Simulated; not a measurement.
# TiB: trial inputs, part 2 of 2

Aim: change settings of a sound input for TiB at random, sound and unsound, see how each run ends, and step back from each failure until it runs.

DFT PBE, scalar-relativistic, plane waves, PAW for the reference; the trials change it, as their inputs show. The steps go on from the part before.

These settings were drawn at random to show what each does; none of the numbers is a converged property of the crystal.

The input of step 3, to which the differences refer:

```yaml
crystal:
  lattice:
    - [0.0, 2.101, 2.101]
    - [2.101, 0.0, 2.101]
    - [2.101, 2.101, 0.0]
  atoms:
    - { symbol: Ti, position: [0.75, 0.75, 0.75] }
    - { symbol: B, position: [0.0, 0.0, 0.0] }
basis:
  ecutwfc: 420
kpoints:
  mp_grid: { grid: [10, 10, 10] }
hamiltonian:
  xc: pbe
scf:
  occupations: { method: gaussian, width: 0.1 }
output:
  forces: true
  stress: true
  eigenvalues: true
```

**8. Trial 5**

input.yaml

```yaml
crystal:
  lattice:
    - [0.0, 2.1555956784, 2.1555956784]
    - [2.1555956784, 0.0, 2.1555956784]
    - [2.1555956784, 2.1555956784, 0.0]
  atoms:
    - { symbol: Ti, position: [0.75, 0.75, 0.75] }
    - { symbol: B, position: [0.0, 0.0, 0.0] }
total_charge: 1
basis: {}
kpoints:
  mp_grid: { grid: [10, 10, 10] }
hamiltonian:
  xc: pbe
  pseudopotentials: { kind: nc }
scf:
  occupations: { method: gaussian, width: 0.1 }
  max_iter: 3
output:
  forces: true
  stress: true
  eigenvalues: true
```

Launch:

```sh
$ dft run input.yaml --threads 1 --pin off --max-ram 1331MiB --backend cpu --events-out ev --progress --plain --runs-dir out
```

Output:

```text
Warning: RAYON_NUM_THREADS=1 ignored (pool sized by the plan → 1); use --threads N
Engine: dft, x86_64-unknown-linux-gnu
Pseudopotentials: kind: nc
Pseudopotential: Ti, nc, valence charge 12, recommended cutoff 1155 eV (normal), Ti.nc.paw
Pseudopotential: B, nc, valence charge 3, recommended cutoff 1116 eV (normal), B.nc.paw
Functional definition: PBE
  parameter kappa = 0.804
  parameter beta = 0.06672455060314922
  exchange = pbe_x(kappa = kappa, mu = beta*pi^2/3)
  correlation = pbe_c(beta = beta)
Crystal: 2 atoms, lattice volume = 20.032 Å³
Basis set: ecut = 1155 eV, 1807 PW (Γ), exchange–correlation on 72×72×72 points (8 copies of the dense FFT grid, shifted against one another)
Bands: 11, of which v1, the nominal top of the filled ones, is band 7 counted from 1 (6 counted from 0)
Symmetry: 24 space group operations
Space group: F-43m (ITA 216), of the structure as read, at distance tolerance 2.7e-5 Å
k-points: 47 of 1000 (time reversal used)
Non-local potential: Ti, projectors of the file, l = 0: 2, l = 1: 2, l = 2: 2
Non-local potential: B, projectors of the file, l = 0: 2, l = 1: 2
Initial density: superposition of atomic densities (chi_scale 0.1, normalization cell, long waves kept (reshape's long-wave potential 0.00 eV rms))
Initial wavefunctions: pseudopotential atomic-orbital guess
Functional: x = pbe(κ = 0.804, μ = 0.2195149727645171), c = pbe(β = 0.06672455060314922)
SCF iter   1: F=—  HF=-1711.495439 eV  |F-HF|=—  |Δ(HF+E_count)|=         —  Δρ=1.94e-1  dr2=6.20e0  ethr=3.10e-3  ⟨swp⟩=7.3  Hψ=7610  notcnv=0
preconditioner: auto → none  [insulator: Δε(μ)=0.103 eV  Ē_g=5.394 eV  σ=0.100 eV  W_gap=0.52  n_scr=8 (ndim 8)  ℏωp=20.3 eV  f_vac=0.000  D(μ)=2.50/eV (n_scr^D=26)  ε∞_Penn≈15.2]
SCF iter   2: F=—  HF=-1709.822002 eV  |F-HF|=—  |Δ(HF+E_count)|=    1.67e0  Δρ=8.08e-2  dr2=1.35e0  ethr=3.10e-3  ⟨swp⟩=7.9  Hψ=6105  notcnv=0
SCF iter   3: F=—  HF=-1709.437863 eV  |F-HF|=—  |Δ(HF+E_count)|=   3.84e-1  Δρ=1.96e-2  dr2=4.68e-2  ethr=3.10e-3  ⟨swp⟩=7.9  Hψ=5305  notcnv=0
Error: did not converge after 3 iterations: dr2 = 4.68e-2 (threshold 1.00e-7), under the density mixer `msr1`, which `scf.mixing.algorithm: auto` chose by the deck's other keys (type `scf.mixing.algorithm: msr1` to keep it); raise `scf.max_iter`, which need not help a stalled SCF, or adjust the mixing (`scf.mixing`) or, under a smearing, its width (`scf.occupations.width`, in either direction: another width is another result); this SCF holds its density and magnetisation to the symmetry operations that it keeps, and cannot end on a state that breaks one of them: if the state sought breaks one, re-run with `crystal.symmetry.detect: false`, without `crystal.symmetry.time_reversal: true`, on a non-collinear deck whose state breaks time reversal, with `crystal.symmetry.time_reversal: false` beside it (there exact exchange or a DFT+U term alone can polarise the run; a magnetic state wants starting moments), where the deck allows it (that run may end on another state, and need not converge either); this run sums exchange and correlation on more points than the dense box has (`basis.xc_grid`), where a deck that converges on the dense box may not converge: try another level (where the key is left out runs that use forces, runs that use the stress, dielectric runs by a finite field, finite-displacement phonons, runs of phonons.displacement_patterns under a GGA or a meta-GGA, phonons by method: dfpt, dielectric runs by the response, runs on support functions, runs on PAW files under a meta-GGA or a hybrid on one, runs at kind: all_electron or under a hybrid on a GGA, runs under a text's formulas of a gradient, and runs on PAW files that evaluate rPW86 or Becke's exchange or LYP's correlation can take a finer level, which can go by the root key accuracy; a number is taken as typed), or, where it is served, `1`, the dense box, on which forces and the stress change with where the atoms sit on the grid; a lower level also moves a field's Born charges, by the response (dielectric, § Limitations, in the input reference) or by a finite field; under a meta-GGA, try another mixer (`scf.mixing.algorithm: anderson` or `broyden`); mind that the stability of the state on which such a run converges can go unchecked at the default of `scf.lower_state_search`; see `basis.xc_grid`, Limitations — the other mixer that `auto` picks from is left to try (`scf.mixing.algorithm: broyden`); it can need more iterations, either can converge an SCF that the other leaves open, and the two can end on different states; the input reference at `scf.mixing.algorithm` says more, and from which start to try it
```

Wall time 8.5 s (1 thread of an x86-64 CPU, shared host); peak memory 0.28 GiB.

The run stops unconverged after 3 SCF iterations.

**9. Trial 5, with the SCF limits set back**

input.yaml: that of step 8 with these lines changed.

```diff
@@ -17,3 +17,3 @@
   occupations: { method: gaussian, width: 0.1 }
-  max_iter: 3
+  max_iter: 100
 output:
```

Launch:

```sh
$ dft run input.yaml --threads 1 --pin off --max-ram 1331MiB --backend cpu --events-out ev --progress --plain --runs-dir out
```

Output, cut to the lines that bear on the results:

```text
[...]
SCF converged after 8 iterations
Free energy (F): -1709.426320 eV
[...]
E sigma→0 (E₀):  -1709.421799 eV
Entropy (-TS):   -0.009042 eV (-4.521 meV/atom)
Fermi energy:    13.249327 eV
[...]
--- Forces (eV/Å), atoms counted from 1 ---
  atom   1  Ti    -0.00000000     0.00000000     0.00000000
  atom   2  B     -0.00000000     0.00000000    -0.00000000
[...]
--- Stress (GPa, compression-positive) ---
      171.780326       0.000000      -0.000000
        0.000000     171.780326      -0.000000
       -0.000000      -0.000000     171.780326
  P = ⅓ Tr σ = 171.7803 GPa (1717.803 kbar)
--- Band table (eV; the first three rows and the last of 47) ---
  k-point 0: bands = ["-41.5712", "-17.6935", "-17.6935", "-17.6935", "5.5943", "12.1852", "12.1852", "12.1852", "16.9056", "16.9056", "25.9320"]
[...]
```

Run time: 7.3 s. Hardware: 1 thread of an x86-64 CPU, shared host; peak memory 0.32 GiB.

The run converges in 8 SCF iterations on 47 irreducible k-points: pressure 172 GPa (with the neutralising background of the charged cell), no gap on the mesh.

**10. Trial 6**

input.yaml: that of step 3 with these lines changed.

```diff
@@ -9,3 +9,3 @@
 basis:
-  ecutwfc: 420
+  ecutwfc: "34 Ry"
 kpoints:
@@ -16,2 +16,3 @@
   occupations: { method: gaussian, width: 0.1 }
+  n_extra_bands: 3
 output:
```

Launch:

```sh
$ dft run input.yaml --threads 1 --pin off --max-ram 1331MiB --backend cpu --events-out ev --progress --plain --runs-dir out
```

Output, cut to the lines that bear on the results:

```text
[...]
SCF converged after 6 iterations
Free energy (F): -2651.080278 eV
[...]
E sigma→0 (E₀):  -2651.079602 eV
Entropy (-TS):   -0.001353 eV (-0.676 meV/atom)
Fermi energy:    15.306083 eV
[...]
--- Forces (eV/Å), atoms counted from 1 ---
  atom   1  Ti     0.00000000    -0.00000000     0.00000000
  atom   2  B     -0.00000000     0.00000000    -0.00000000
[...]
--- Stress (GPa, compression-positive) ---
      119.938371       0.000000      -0.000000
        0.000000     119.938371       0.000000
       -0.000000       0.000000     119.938371
  P = ⅓ Tr σ = 119.9384 GPa (1199.384 kbar)
--- Band table (eV; the first three rows and the last of 47) ---
  k-point 0: bands = ["-39.4845", "-15.6229", "-15.6229", "-15.6229", "6.3669", "13.3518", "13.3518", "13.3518", "18.5987", "18.5987", "27.5550"]
[...]
```

Run time: 3.1 s. Hardware: 1 thread of an x86-64 CPU, shared host; peak memory 0.31 GiB.

The run converges in 6 SCF iterations on 47 irreducible k-points: energy 0.88 meV per atom below the reference, pressure 120 GPa, no gap on the mesh.

**11. Trial 7**

input.yaml: that of step 3 with these lines changed.

```diff
@@ -11,3 +11,3 @@
 kpoints:
-  mp_grid: { grid: [10, 10, 10] }
+  mp_grid: { grid: [4, 4, 4] }
 hamiltonian:
@@ -16,2 +16,5 @@
   occupations: { method: gaussian, width: 0.1 }
+  mixing: { algorithm: msr1, ndim: 4, preconditioner: none, q_tf: 0.36 }
+  initial_density: { chi_scale: 0, normalization: atom }
+  max_iter: 71
 output:
```

Launch:

```sh
$ dft run input.yaml --threads 1 --pin off --max-ram 1331MiB --backend cpu --events-out ev --progress --plain --runs-dir out
```

Output:

```text
Error: inconsistent input (scf.mixing.q_tf, scf.mixing.preconditioner): is only consumed by preconditioner: auto | kerker | kerker_dos | resta | local_kerker
```

It took 0.03 s on 1 thread, shared host; peak memory 0.05 GiB.

The program refuses the input.

**12. Trial 7, with the mixing set back**

input.yaml: that of step 11 with these lines changed.

```diff
@@ -16,4 +16,2 @@
   occupations: { method: gaussian, width: 0.1 }
-  mixing: { algorithm: msr1, ndim: 4, preconditioner: none, q_tf: 0.36 }
-  initial_density: { chi_scale: 0, normalization: atom }
   max_iter: 71
```

Launch:

```sh
$ dft run input.yaml --threads 1 --pin off --max-ram 1331MiB --backend cpu --events-out ev --progress --plain --runs-dir out
```

Output, cut to the lines that bear on the results:

```text
Warning: RAYON_NUM_THREADS=1 ignored (pool sized by the plan → 1); use --threads N
[...]
Pseudopotentials: kind: paw
Pseudopotential: Ti, paw, valence charge 12, recommended cutoff 420 eV (normal), Ti.paw
Pseudopotential: B, paw, valence charge 3, recommended cutoff 420 eV (normal), B.paw
Functional definition: PBE
[...]
Crystal: 2 atoms, lattice volume = 18.548 Å³
Basis set: ecut = 420 eV, 339 PW (Γ), exchange–correlation on 40×40×40 points (8 copies of the dense FFT grid, shifted against one another)
Bands: 12, of which v1, the nominal top of the filled ones, is band 8 counted from 1 (7 counted from 0)
Symmetry: 24 space group operations
Space group: F-43m (ITA 216), of the structure as read, at distance tolerance 2.6e-5 Å
k-points: 8 of 64 (time reversal used)
[...]
SCF iter   1: F=—  HF=-2650.917759 eV  |F-HF|=—  |Δ(HF+E_count)|=         —  Δρ=6.78e-3  dr2=7.84e-3  ethr=1.77e-3  ⟨swp⟩=4.6  Hψ=487  notcnv=0
[...]
SCF iter   6: F=-2650.917680 eV  HF=-2650.917680 eV  |F-HF|=1.36e-12  |Δ(HF+E_count)|=  1.14e-10  Δρ=3.36e-7  dr2=8.17e-12  ethr=6.71e-12  ⟨swp⟩=1.9  Hψ=291  notcnv=0
[...]
SCF converged after 6 iterations
Free energy (F): -2650.917680 eV
[...]
E sigma→0 (E₀):  -2650.908829 eV
Entropy (-TS):   -0.017702 eV (-8.851 meV/atom)
Fermi energy:    15.256845 eV
[...]
--- Forces (eV/Å), atoms counted from 1 ---
  atom   1  Ti     0.00000000    -0.00000000     0.00000000
  atom   2  B     -0.00000000    -0.00000000    -0.00000000
[...]
--- Stress (GPa, compression-positive) ---
      123.623477       0.000000      -0.000000
        0.000000     123.623477       0.000000
       -0.000000       0.000000     123.623477
  P = ⅓ Tr σ = 123.6235 GPa (1236.235 kbar)
--- Band table (eV; the first three rows and the last of 8) ---
  k-point 0: bands = ["-39.5164", "-15.6529", "-15.6529", "-15.6529", "6.3860", "13.3614", "13.3614", "13.3614", "18.5764", "18.5764", "27.5728", "28.0753"]
[...]
```

Wall time 1 s (1 thread of an x86-64 CPU, shared host); peak memory 0.28 GiB.

The run converges in 6 SCF iterations on 8 irreducible k-points: energy 84.5 meV per atom above the reference, pressure 124 GPa, no gap on the mesh.

**13. Results**

The summary covers parts 1 to 2.

| trial | keys drawn | first outcome | set back | last run, energy against the reference (per atom) | its CPU time |
| --- | --- | --- | --- | --- | --- |
| 1 | the wavefunction cutoff, the task | converged | none | 151 meV | 2.3 s |
| 2 | the mixing, the density cutoff | converged | none | 0.00 meV | 2.7 s |
| 3 | the wavefunction cutoff, the density cutoff, the functional | converged | none | n/a | 3.2 s |
| 4 | the charge, the SCF limits | converged | none | n/a | 3.8 s |
| 5 | the structure, the charge, the SCF limits, the potentials | not converged | the SCF limits | n/a | 7.3 s |
| 6 | the band count, the wavefunction cutoff | converged | none | -0.88 meV | 3.1 s |
| 7 | the k-points, the mixing | refused | the mixing | 84.5 meV | 0.99 s |

Of the 7 drawn inputs in this table 5 converged at once. Energies (at zero smearing) are compared only where functional, U, dispersion, potentials, charge, fields and number of atoms are the reference's. The inputs are trials, many of them unsound on purpose. Their numbers show the effect of the settings and aren't properties of the material.
